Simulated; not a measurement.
# Ag on a Li site in LiH

What does a Ag on a Li site cost in LiH, and how do its neighbours move? It is set in a cell of 32 host atoms, in the charges +1, 0, -1.

Method: DFT PBE, scalar-relativistic, plane waves, PAW.

3 further runs of the same task are left out: 3 set aside as unsound or not needed.

## Step 1: The system as given

It takes space group Fm-3m (No. 225, cubic). The conventional cell has a = 4.007 Å, b = 4.007 Å, c = 4.007 Å, α = 90.00°, β = 90.00°, γ = 90.00°. Around Li (site symmetry m-3m) lie 6 H at 2.00 Å. H (site symmetry m-3m) is surrounded by 6 Li at 2.00 Å.

As a file:

```xyz
2
Lattice="0.0000 2.0036 2.0036 2.0036 0.0000 2.0036 2.0036 2.0036 0.0000" Properties=species:S:1:pos:R:3 pbc="T T T"
Li    0.0000    0.0000    0.0000
H     2.0036    2.0036    2.0036
```

It goes back to an entry of the Materials Project.

This cell was relaxed beforehand with the same method: volume 8.04 Å³/atom, gap on the mesh 2.98 eV.

The host's static dielectric tensor, from an earlier linear-response run, has a mean of 14.94.

The perfect supercell (rows 1 -3 1; -3 1 1; 1 1 -3 in vectors of this cell) was computed beforehand with the same settings: E(σ→0) = -3542.2186 eV for 32 atoms, gap 3.67 eV on its own mesh.

## Step 2: Making the defect

The atom at (0.000, 0.250, 0.750) of the supercell is replaced. The other atoms start on their ideal sites. Its neighbours are 6 H at 2.00 Å.

## Step 3: Charge state 0

Input file input.yaml:

```yaml
crystal:
  lattice:
    - [-4.0071000518, 4.0071000518, -4.0071000518]
    - [4.0071000518, -4.0071000518, -4.0071000518]
    - [-4.0071000518, -4.0071000518, 4.0071000518]
  atoms:
    - { symbol: Ag, position: [0.0, 0.25, 0.75] }
    - { symbol: Li, position: [0.75, 0.25, 1.0] }
    - { symbol: Li, position: [0.5, 0.25, 0.25] }
    - { symbol: Li, position: [0.25, 0.0, 0.75] }
    - { symbol: Li, position: [0.25, 0.25, 0.5] }
    - { symbol: Li, position: [1.0, 1.0, 1.0] }
    - { symbol: Li, position: [0.75, 0.0, 0.25] }
    - { symbol: Li, position: [0.5, 0.75, 0.75] }
    - { symbol: Li, position: [0.5, 0.0, 0.5] }
    - { symbol: Li, position: [0.25, 0.75, 1.0] }
    - { symbol: Li, position: [0.0, 0.75, 0.25] }
    - { symbol: Li, position: [0.75, 0.5, 0.75] }
    - { symbol: Li, position: [0.75, 0.75, 0.5] }
    - { symbol: Li, position: [0.5, 0.5, 1.0] }
    - { symbol: Li, position: [0.25, 0.5, 0.25] }
    - { symbol: Li, position: [0.0, 0.5, 0.5] }
    - { symbol: H, position: [0.75, 0.25, 0.5] }
    - { symbol: H, position: [0.5, 0.25, 0.75] }
    - { symbol: H, position: [0.25, 0.25, 0.0] }
    - { symbol: H, position: [0.0, 0.0, 0.5] }
    - { symbol: H, position: [0.0, 0.25, 0.25] }
    - { symbol: H, position: [0.75, 0.0, 0.75] }
    - { symbol: H, position: [0.5, 0.0, 0.0] }
    - { symbol: H, position: [0.25, 0.75, 0.5] }
    - { symbol: H, position: [0.25, 0.0, 0.25] }
    - { symbol: H, position: [0.0, 0.75, 0.75] }
    - { symbol: H, position: [0.75, 0.75, 0.0] }
    - { symbol: H, position: [0.5, 0.5, 0.5] }
    - { symbol: H, position: [0.5, 0.75, 0.25] }
    - { symbol: H, position: [0.25, 0.5, 0.75] }
    - { symbol: H, position: [0.0, 0.5, 0.0] }
    - { symbol: H, position: [0.75, 0.5, 0.25] }
  host:
    lattice:
      - [0.0, 2.0035500259, 2.0035500259]
      - [2.0035500259, 0.0, 2.0035500259]
      - [2.0035500259, 2.0035500259, 0.0]
    atoms:
      - { symbol: Li, position: [0.0, 0.0, 0.0] }
      - { symbol: H, position: [0.5, 0.5, 0.5] }
basis:
  ecutwfc: 420
  xc_grid: 2
kpoints:
  mp_grid: { grid: [2, 2, 2], shift: [0.5, 0.5, 0.5] }
hamiltonian:
  xc: pbe
scf:
  occupations: { method: gaussian, width: 0.01 }
output:
  forces: true
  stress: false
  eigenvalues: true
  charged_corrections:
    defect_position: [0.0, 0.25, 0.75]
    epsilon: [[14.9362, 0.0, 0.0], [0.0, 14.9362, 0.0], [0.0, 0.0, 14.9362]]
  write_density: true
  write_potential: true
  elf: true
  volumetric_format: npy
relax:
  adjacent_minimum: "off"
  f_tol: 0.025
  max_steps: 45
```

Launch:

```
$ dft run input.yaml --threads 4 --pin off --max-ram 6144MiB --backend cpu --events-out ev --progress --plain --runs-dir out
```

The log of the run, shortened:

```text
Warning: RAYON_NUM_THREADS=4 ignored (pool sized by the plan → 4); use --threads N
[...]
Pseudopotentials: kind: paw
Pseudopotential: Ag, paw, valence charge 19, recommended cutoff 420 eV (normal), Ag.paw
Pseudopotential: Li, paw, valence charge 3, recommended cutoff 420 eV (normal), Li.paw
Pseudopotential: H, paw, valence charge 1, recommended cutoff 420 eV (normal), H.paw
Functional definition: PBE
[...]
Crystal: 32 atoms, lattice volume = 257.366 Å³
Basis set: ecut = 420 eV, 5017 PW (Γ), exchange–correlation on 96×96×96 points (8 copies of the dense FFT grid, shifted against one another)
Bands: 72, of which v1, the nominal top of the filled ones, is band 40 counted from 1 (39 counted from 0)
Symmetry: 48 space group operations
[...]
relax step   1: F+E_penalty+E_count = -10926.37249781 eV  Δ(F+E_penalty+E_count) = +0.000e0 eV  max|allowed force component| = 2.811e-1 eV/Å  Δτ_max = 0.0000 Å  (6 SCF iters, dr2 threshold 1.56e-5 eV, accepted)
[...]
relax step   2: F+E_penalty+E_count = -10926.41998089 eV  Δ(F+E_penalty+E_count) = -4.748e-2 eV  max|allowed force component| = 1.276e-1 eV/Å  Δτ_max = 0.0899 Å  (5 SCF iters, dr2 threshold 4.94e-6 eV, accepted)
[...]
relax step   3: F+E_penalty+E_count = -10926.43198436 eV  Δ(F+E_penalty+E_count) = -1.200e-2 eV  max|allowed force component| = 2.999e-3 eV/Å  Δτ_max = 0.0292 Å  (5 SCF iters, dr2 threshold 1.02e-6 eV, accepted)
[...]
SCF iter   1: F=—  HF=-10926.432042 eV  |F-HF|=—  |Δ(HF+E_count)|=         —  Δρ=5.55e-6  dr2=8.42e-8  ethr=1.05e-10  ⟨swp⟩=1.0  Hψ=348  notcnv=0
[...]
```

## Step 4: The output, continued: Ag on a Li site (a), charge +0, atoms relaxed at the host's cell

The log, continued:

```text
SCF iter   2: F=-10926.431984 eV  HF=-10926.431984 eV  |F-HF|=4.80e-9  |Δ(HF+E_count)|=   5.80e-5  Δρ=3.38e-6  dr2=3.15e-8  ethr=1.05e-10  ⟨swp⟩=7.0  Hψ=611  notcnv=0
SCF 4 converged in 2 iterations: F = -10926.431984 eV  dr2 = 3.15e-8
relax step   4: F+E_penalty+E_count = -10926.43198437 eV  Δ(F+E_penalty+E_count) = -7.185e-9 eV  max|allowed force component| = 3.018e-3 eV/Å  Δτ_max = 0.0000 Å  (2 SCF iters, accepted)
SCF converged after 2 iterations
Free energy (F): -10926.431984 eV
Harris-Foulkes:  -10926.431984 eV  (|F-HF|=4.80e-9)
Internal energy: -10926.431984 eV  (E = F + TS)
E sigma→0 (E₀):  -10926.431984 eV
Fermi energy:    4.025515 eV
--- Per-component energies (eV) ---
  E_band       = -1790.639921
  E_kinetic    = 1083.360915
  E_local      = -6102.323314  (includes V_loc(G=0)·N_el)
  E_nonlocal   = -393.566924
  E_hartree    = 2437.312615
  E_xc         = -498.073417
  E_vxc        = -639.401586  (∫ρ·V_xc dr)
  E_paw        = -4226.365601  (= ΣΔE_a)
  E_vpaw       = -613.314145  (= ΣTr[D̂ρ^β])
  E_aug_tail   = -0.018312  (compensation charges beyond the density's cutoff)
  E_ewald      = -3226.757947
  E_smearing   = -0.000000  (= −TS)
  E_closure    = -0.000000  (closes the sum)
  Σ components = -10926.431984   (vs F -10926.431984, Δ=0.00e0)
--- Forces (eV/Å), atoms counted from 1 ---
  atom   1  Ag    -0.00000000     0.00000000    -0.00000000
  atom   2  Li    -0.00000000     0.00289045    -0.00289045
  atom   3  Li    -0.00000000     0.00000000    -0.00000000
  atom   4  Li     0.00289045    -0.00289045     0.00000000
  atom   5  Li     0.00000000    -0.00289045     0.00289045
  atom   6  Li     0.00289045     0.00000000    -0.00289045
  atom   7  Li    -0.00289045    -0.00289045     0.00000000
  atom   8  Li    -0.00000000     0.00000000    -0.00000000
  atom   9  Li    -0.00289045    -0.00000000    -0.00289045
  atom  10  Li    -0.00000000     0.00289045     0.00289045
  atom  11  Li    -0.00000000     0.00000000    -0.00000000
  atom  12  Li    -0.00289045     0.00289045    -0.00000000
  atom  13  Li     0.00000000    -0.00289045    -0.00289045
  atom  14  Li     0.00289045     0.00000000     0.00289045
  atom  15  Li     0.00289045     0.00289045    -0.00000000
  atom  16  Li    -0.00289045    -0.00000000     0.00289045
  atom  17  H      0.00301811     0.00000000    -0.00000000
  atom  18  H     -0.00000000     0.00000000    -0.00000000
  atom  19  H     -0.00301811    -0.00000000    -0.00000000
  atom  20  H     -0.00000000     0.00301811     0.00000000
  atom  21  H      0.00000000     0.00000000     0.00000000
  atom  22  H      0.00000000     0.00000000     0.00301811
  atom  23  H     -0.00000000    -0.00000000     0.00000000
  atom  24  H      0.00000000     0.00000000    -0.00000000
  atom  25  H     -0.00000000     0.00000000     0.00000000
  atom  26  H     -0.00000000    -0.00000000     0.00000000
  atom  27  H     -0.00000000     0.00000000     0.00000000
  atom  28  H     -0.00000000    -0.00000000    -0.00000000
  atom  29  H      0.00000000     0.00000000     0.00000000
  atom  30  H     -0.00000000     0.00000000    -0.00301811
  atom  31  H      0.00000000    -0.00301811     0.00000000
  atom  32  H     -0.00000000     0.00000000    -0.00000000
  max |Σ_I F_I| component: 3.47e-18 eV/Å
--- Band table (eV) ---
  k-point 0: bands = ["-88.5653", "-52.0648", "-52.0648", "-52.0648", "-42.4029", "-42.4029", "-42.4029", "-42.4001", "-42.3788", "-42.3788", "-42.3788", "-42.3788", "-42.3788", "-42.3775", "-42.3775", "-42.3775", "-42.2725", "-42.2725", "-42.2725", "-3.3536", "-2.6325", "-2.6325", "-2.6325", "-2.3796", "-2.3796", "-1.2116", "-1.2116", "-1.2116", "-0.1374", "-0.0261", "-0.0261", "-0.0261", "0.0948", "0.0948", "0.0948", "0.1776", "0.1776", "0.1776", "1.4907", "1.4907", "6.1131", "7.2275", "7.2275", "7.2275", "7.2365", "7.2365", "7.2365", "7.4946", "7.4946", "7.5213", "7.5213", "7.5213", "10.2975", "10.6256", "10.6256", "10.6256", "10.6327", "10.6327", "10.6327", "11.0651", "11.0651", "11.0651", "11.1686", "11.2407", "11.2407", "11.7084", "11.7084", "11.7084", "14.0972", "14.0972", "14.0972", "14.2687"]
  k-point 1: bands = ["-88.5653", "-52.0648", "-52.0648", "-52.0648", "-42.4135", "-42.3967", "-42.3967", "-42.3881", "-42.3856", "-42.3856", "-42.3856", "-42.3855", "-42.3769", "-42.3751", "-42.3751", "-42.3711", "-42.2734", "-42.2728", "-42.2713", "-3.6586", "-2.6116", "-2.5111", "-2.1783", "-1.9024", "-1.9024", "-1.3475", "-1.1637", "-1.1547", "-1.1547", "-0.9197", "-0.9197", "-0.8602", "-0.5824", "0.0238", "0.6163", "0.6163", "0.8208", "1.2486", "2.0639", "2.6883", "5.3628", "5.3628", "6.4808", "7.5345", "7.5345", "7.5615", "7.6211", "7.7002", "7.7854", "7.7854", "8.0717", "8.4069", "8.4351", "8.5047", "8.5047", "10.0313", "10.0313", "10.8923", "11.3523", "11.3523", "11.7056", "12.1057", "12.2542", "12.3574", "12.3574", "12.9169", "12.9328", "13.0132", "13.0132", "13.1981", "13.3205", "13.3205"]
--- Relaxed structure (4 steps of the walk, 4 accepted, 0 SCFs on fresh bases) ---
  F+E_penalty+E_count = -10926.43198437 eV   max|allowed force component| = 3.018e-3 eV/Å
  atoms:
    - { symbol: Ag, position: [0.0, 0.24999999999999997, 0.7499999999999999] }
    - { symbol: Li, position: [0.7482452492594674, 0.25, 1.0017547507405324] }
    - { symbol: Li, position: [0.49999999999999994, 0.24999999999999997, 0.24999999999999997] }
    - { symbol: Li, position: [0.25175475074053244, -0.0017547507405324403, 0.75] }
    - { symbol: Li, position: [0.2517547507405324, 0.24999999999999997, 0.4982452492594675] }
    - { symbol: Li, position: [1.0, 0.9982452492594674, 1.0017547507405324] }
    - { symbol: Li, position: [0.7482452492594674, -0.001754750740532468, 0.24649049851893506] }
    - { symbol: Li, position: [0.5, 0.75, 0.7499999999999999] }
    - { symbol: Li, position: [0.49649049851893506, -0.0017547507405324377, 0.4982452492594675] }
    - { symbol: Li, position: [0.2517547507405324, 0.7535095014810648, 1.0017547507405322] }
    - { symbol: Li, position: [0.0, 0.7499999999999999, 0.24999999999999997] }
    - { symbol: Li, position: [0.7482452492594676, 0.5017547507405324, 0.75] }
    - { symbol: Li, position: [0.7482452492594674, 0.746490498518935, 0.4982452492594675] }
    - { symbol: Li, position: [0.5035095014810649, 0.5017547507405323, 1.0017547507405324] }
    - { symbol: Li, position: [0.2517547507405324, 0.5017547507405324, 0.2535095014810649] }
    - { symbol: Li, position: [-6.505213034913027e-19, 0.5017547507405323, 0.4982452492594675] }
    - { symbol: H, position: [0.7424193778304272, 0.24999999999999997, 0.4924193778304273] }
    - { symbol: H, position: [0.49999999999999994, 0.24999999999999997, 0.7499999999999999] }
    - { symbol: H, position: [0.2575806221695726, 0.24999999999999997, 0.007580622169572633] }
    - { symbol: H, position: [0.0, -0.007580622169572615, 0.49241937783042733] }
    - { symbol: H, position: [2.3106819851922003e-34, 0.24999999999999997, 0.24999999999999997] }
    - { symbol: H, position: [0.7424193778304272, -0.0075806221695726315, 0.7499999999999999] }
    - { symbol: H, position: [0.49999999999999994, 0.0, 0.0] }
    - { symbol: H, position: [0.24999999999999997, 0.7499999999999999, 0.49999999999999994] }
    - { symbol: H, position: [0.24999999999999997, 9.469959708130257e-20, 0.24999999999999997] }
    - { symbol: H, position: [2.525963887258994e-34, 0.7499999999999999, 0.7499999999999999] }
    - { symbol: H, position: [0.7499999999999999, 0.7499999999999999, 9.469959708130227e-20] }
    - { symbol: H, position: [0.49999999999999994, 0.49999999999999994, 0.49999999999999994] }
    - { symbol: H, position: [0.49999999999999994, 0.7499999999999999, 0.24999999999999997] }
    - { symbol: H, position: [0.2575806221695726, 0.5075806221695726, 0.7499999999999999] }
    - { symbol: H, position: [0.0, 0.5075806221695726, 0.007580622169572643] }
    - { symbol: H, position: [0.7499999999999999, 0.49999999999999994, 0.24999999999999997] }
```

It took 3.4 s on 4 threads of Arm Neoverse V2, shared host; peak memory 0.54 GiB.

The steps of the relaxation:

```tsv
step	energy from step 1 (eV/cell)	largest force component (eV/Å)
1	0.0000	0.2811
2	-0.0475	0.1276
3	-0.0595	0.0030
4	-0.0595	0.0030
```

Step 1 is the start. Step 4 solves the same geometry again.

The largest move, 0.06 Å, is shared by several atoms, H17 among them.

The maps below use the cell's axes, with the origin moved to put the defect at the centre.

Density in a lattice plane of the grid's cell (edges 6.94 and 6.94 Å, at 0.507 of the third edge), which holds Ag and Li and H.

Ten even steps from ' ' (0.05 e/Å³) to '@' (18.22 e/Å³):
```
::..                                          ..
                                                
                                                
            ....                                
          ..==--                                
          ..::..                                
                                                
                        ......                  
                      ::++**==..                
                    ::**@@@@++..                
                    ::**%%**::                  
                    ..::::..                    
                                                
                                      ..        
                                  ..----        
                                  ..::..        
                                                
                                                
....                                            
==--                                          ..
```
Columns run along the first of these edges and rows up along the second, over one cell in 24 and 20 even steps from the bottom left corner. Atoms in the plane (fractional): Ag at (0.51, 0.49), Li at (0.26, 0.74), Li at (0.01, 0.99), Li at (0.77, 0.24), H at (0.26, 0.24), H at (0.01, 0.49), H at (0.77, 0.75), H at (0.51, 0.99).

ELF in the same plane.

Values, 12 rows by 12 columns:
```
0.46 0.03 0.12 0.07 0.24 0.97 1.00 0.90 0.16 0.26 0.40 0.05
0.05 0.11 0.06 0.12 0.10 0.29 0.45 0.14 0.43 0.97 0.99 0.53
0.09 0.08 0.07 0.98 0.52 0.05 0.10 0.18 0.78 1.00 0.99 0.63
0.26 0.35 0.06 0.41 0.04 0.16 0.19 0.20 0.32 0.88 0.83 0.15
0.98 0.98 0.43 0.06 0.16 0.24 0.50 0.52 0.23 0.24 0.14 0.48
1.00 1.00 0.53 0.10 0.18 0.48 0.81 0.63 0.25 0.13 0.18 0.98
1.00 0.90 0.15 0.19 0.19 0.48 0.60 0.39 0.18 0.09 0.22 0.97
0.54 0.15 0.44 0.84 0.41 0.20 0.23 0.18 0.10 0.10 0.11 0.29
0.08 0.23 0.97 1.00 0.93 0.28 0.13 0.09 0.08 0.99 0.64 0.04
0.08 0.29 0.97 1.00 0.84 0.15 0.21 0.30 0.06 0.53 0.02 0.12
0.07 0.08 0.36 0.56 0.15 0.49 0.98 0.98 0.45 0.04 0.11 0.07
0.99 0.60 0.04 0.08 0.22 0.97 1.00 1.00 0.61 0.09 0.08 0.04
```
Columns run along the first of these edges and rows up along the second, over one cell in 12 and 12 even steps from the bottom left corner. Atoms in the plane (fractional): Ag at (0.51, 0.49), Li at (0.26, 0.74), Li at (0.01, 0.99), Li at (0.77, 0.24), H at (0.26, 0.24), H at (0.01, 0.49), H at (0.77, 0.75), H at (0.51, 0.99).

Both are smooth fields of the valence electrons: close to the nuclei they are not physical.

Outside the cores ELF peaks at 1.00 at H.

## Step 5: Charge state +1


Input file input.yaml:

```yaml
crystal:
  lattice:
    - [-4.0071000518, 4.0071000518, -4.0071000518]
    - [4.0071000518, -4.0071000518, -4.0071000518]
    - [-4.0071000518, -4.0071000518, 4.0071000518]
  atoms:
    - { symbol: Ag, position: [0.0, 0.25, 0.75], spin: 0.143 }
    - { symbol: Li, position: [0.7482452493, 0.25, 1.0017547507] }
    - { symbol: Li, position: [0.5, 0.25, 0.25] }
    - { symbol: Li, position: [0.2517547507, -0.0017547507, 0.75] }
    - { symbol: Li, position: [0.2517547507, 0.25, 0.4982452493] }
    - { symbol: Li, position: [1.0, 0.9982452493, 1.0017547507] }
    - { symbol: Li, position: [0.7482452493, -0.0017547507, 0.2464904985] }
    - { symbol: Li, position: [0.5, 0.75, 0.75] }
    - { symbol: Li, position: [0.4964904985, -0.0017547507, 0.4982452493] }
    - { symbol: Li, position: [0.2517547507, 0.7535095015, 1.0017547507] }
    - { symbol: Li, position: [0.0, 0.75, 0.25] }
    - { symbol: Li, position: [0.7482452493, 0.5017547507, 0.75] }
    - { symbol: Li, position: [0.7482452493, 0.7464904985, 0.4982452493] }
    - { symbol: Li, position: [0.5035095015, 0.5017547507, 1.0017547507] }
    - { symbol: Li, position: [0.2517547507, 0.5017547507, 0.2535095015] }
    - { symbol: Li, position: [0.0, 0.5017547507, 0.4982452493] }
    - { symbol: H, position: [0.7424193778, 0.25, 0.4924193778], spin: 0.143 }
    - { symbol: H, position: [0.5, 0.25, 0.75] }
    - { symbol: H, position: [0.2575806222, 0.25, 0.0075806222], spin: 0.143 }
    - { symbol: H, position: [0.0, -0.0075806222, 0.4924193778], spin: 0.143 }
    - { symbol: H, position: [0.0, 0.25, 0.25] }
    - { symbol: H, position: [0.7424193778, -0.0075806222, 0.75], spin: 0.143 }
    - { symbol: H, position: [0.5, 0.0, 0.0] }
    - { symbol: H, position: [0.25, 0.75, 0.5] }
    - { symbol: H, position: [0.25, 0.0, 0.25] }
    - { symbol: H, position: [0.0, 0.75, 0.75] }
    - { symbol: H, position: [0.75, 0.75, 0.0] }
    - { symbol: H, position: [0.5, 0.5, 0.5] }
    - { symbol: H, position: [0.5, 0.75, 0.25] }
    - { symbol: H, position: [0.2575806222, 0.5075806222, 0.75], spin: 0.143 }
    - { symbol: H, position: [0.0, 0.5075806222, 0.0075806222], spin: 0.143 }
    - { symbol: H, position: [0.75, 0.5, 0.25] }
  host:
    lattice:
      - [0.0, 2.0035500259, 2.0035500259]
      - [2.0035500259, 0.0, 2.0035500259]
      - [2.0035500259, 2.0035500259, 0.0]
    atoms:
      - { symbol: Li, position: [0.0, 0.0, 0.0] }
      - { symbol: H, position: [0.5, 0.5, 0.5] }
total_charge: 1
basis:
  ecutwfc: 420
  xc_grid: 2
kpoints:
  mp_grid: { grid: [2, 2, 2], shift: [0.5, 0.5, 0.5] }
hamiltonian:
  xc: pbe
scf:
  occupations: { method: gaussian, width: 0.01 }
output:
  forces: true
  stress: false
  eigenvalues: true
  populations: true
  charged_corrections:
    defect_position: [0.0, 0.25, 0.75]
    epsilon: [[14.9362, 0.0, 0.0], [0.0, 14.9362, 0.0], [0.0, 0.0, 14.9362]]
magnetization:
  spin_polarized: true
relax:
  adjacent_minimum: "off"
  f_tol: 0.025
  max_steps: 45
```

Launch:

```
$ dft run input.yaml --threads 4 --pin off --max-ram 6144MiB --backend cpu --events-out ev --progress --plain --runs-dir out
```

The log of the run, shortened:

```text
Warning: RAYON_NUM_THREADS=4 ignored (pool sized by the plan → 4); use --threads N
[...]
Pseudopotentials: kind: paw
Pseudopotential: Ag, paw, valence charge 19, recommended cutoff 420 eV (normal), Ag.paw
Pseudopotential: Li, paw, valence charge 3, recommended cutoff 420 eV (normal), Li.paw
Pseudopotential: H, paw, valence charge 1, recommended cutoff 420 eV (normal), H.paw
Functional definition: PBE
[...]
Crystal: 32 atoms, lattice volume = 257.366 Å³
[...]
spin=Collinear: Resta preconditioning applied to the charge; magnetization (m = ρ↑ − ρ↓) channel mixes plain (no charge-response kernel on spin).
[...]
SCF iter   2: F=-10929.114727 eV  HF=-10929.114727 eV  |F-HF|=4.17e-9  |Δ(HF+E_count)|=   3.16e-9  Δρ=7.28e-7 (↑7.01e-7 ↓7.28e-7)  dr2=3.24e-9  dr2_m=1.32e-10  M=0.500 μB ∫|m|=0.545 μB  β_m=0.65  ethr=6.75e-12  ⟨swp⟩=2.0  Hψ=391  notcnv=0
```

## Step 6: More of the same log: Ag on a Li site (a), charge +1, atoms relaxed at the host's cell

Output, continued, shortened:

```text
SCF iter   3: F=-10929.114727 eV  HF=-10929.114727 eV  |F-HF|=2.76e-10  |Δ(HF+E_count)|=   4.86e-9  Δρ=1.75e-7 (↑1.64e-7 ↓1.75e-7)  dr2=3.29e-10  dr2_m=9.84e-13  M=0.500 μB ∫|m|=0.545 μB  ethr=4.10e-12  ⟨swp⟩=1.0  Hψ=573  notcnv=0
[...]
relax step   4: F+E_penalty+E_count = -10929.11472729 eV  Δ(F+E_penalty+E_count) = -8.367e-10 eV  max|allowed force component| = 1.816e-3 eV/Å  Δτ_max = 0.0000 Å  (3 SCF iters, accepted)
[...]
    19      H      1.4673     0.0505
    20      H      1.5615    -0.0007
    21      H      1.4673     0.0505
    22      H      1.5387     0.0203
    23      H      1.5387     0.0203
    24      H      1.5387     0.0203
    25      H      1.5615    -0.0007
    26      H      1.5387     0.0203
    27      H      1.5387     0.0203
    28      H      1.5615    -0.0007
    29      H      1.4673     0.0505
    30      H      1.4673     0.0505
    31      H      1.5387     0.0203
  spilling = 0.009845 (of n_electrons = 79.000000)
```

Run time: 7.7 s. Hardware: 4 threads of Arm Neoverse V2, shared host; peak memory 0.69 GiB.

The steps of the relaxation:

```tsv
step	energy from step 1 (eV/cell)	largest force component (eV/Å)
1	0.0000	0.3621
2	-0.1016	0.1254
3	-0.1177	0.0018
4	-0.1177	0.0018
```

Step 1 is the start. Step 4 solves the same geometry again.

The largest move, 0.09 Å, is shared by several atoms, H22 among them.

Total moment 0.50 μB. The largest moments inside atomic spheres (μB): Ag1 (0.11).

(Continued in part 2 of 2.)
